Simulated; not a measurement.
**Sn3Te: band structure with r2SCAN**

Sn3Te:

```xyz
4
Lattice="4.8656 0.0000 0.0000 0.0000 4.8656 0.0000 0.0000 0.0000 4.8656" Properties=species:S:1:pos:R:3 pbc="T T T"
Te    0.0000    0.0000    0.0000
Sn    0.0000    2.4328    2.4328
Sn    2.4328    0.0000    2.4328
Sn    2.4328    2.4328    0.0000
```

The cell comes from a database or a generator and needn't be the stable form of this composition.

```json
{
 "Program": "unnamed code",
 "Task": "band structure",
 "Functional": "r2SCAN",
 "Potentials or basis": "all-electron LAPW, scalar-relativistic",
 "Cutoff": "138 eV (chosen from the basis error)",
 "Basis error allowed": "0.002 eV/atom",
 "k mesh": "6 × 6 × 6",
 "Occupations": "fermi-dirac, width 0.05 eV",
 "Spin": "no spin polarisation"
}
```

```yaml
Pressure: -0.3 GPa
Band_gap_along_the_path: none (metal or under the smearing width)
```

Levels at the corners of the path, in eV from the Fermi level:
| point | band 43 | band 44 | band 45 | band 46 | band 47 | band 48 |
| --- | --- | --- | --- | --- | --- | --- |
| Γ | -4.47 | 0.38 | 0.38 | 0.38 | 2.06 | 2.06 |
| X | -1.86 | -1.86 | -1.58 | -0.22 | 2.06 | 2.37 |
| M | -1.96 | -1.86 | -0.66 | -0.09 | -0.09 | 0.05 |
| Γ | -4.47 | 0.38 | 0.38 | 0.38 | 2.06 | 2.06 |
| R | -5.43 | -4.58 | 2.99 | 2.99 | 2.99 | 5.68 |
| X | -1.86 | -1.86 | -1.58 | -0.22 | 2.06 | 2.37 |

Run time: 14 s on 2 threads of Arm Neoverse V2, with other jobs on the host, peak memory 0.49 GiB.

Caveat: spin-orbit coupling is left out, which moves the levels of the heavy elements.
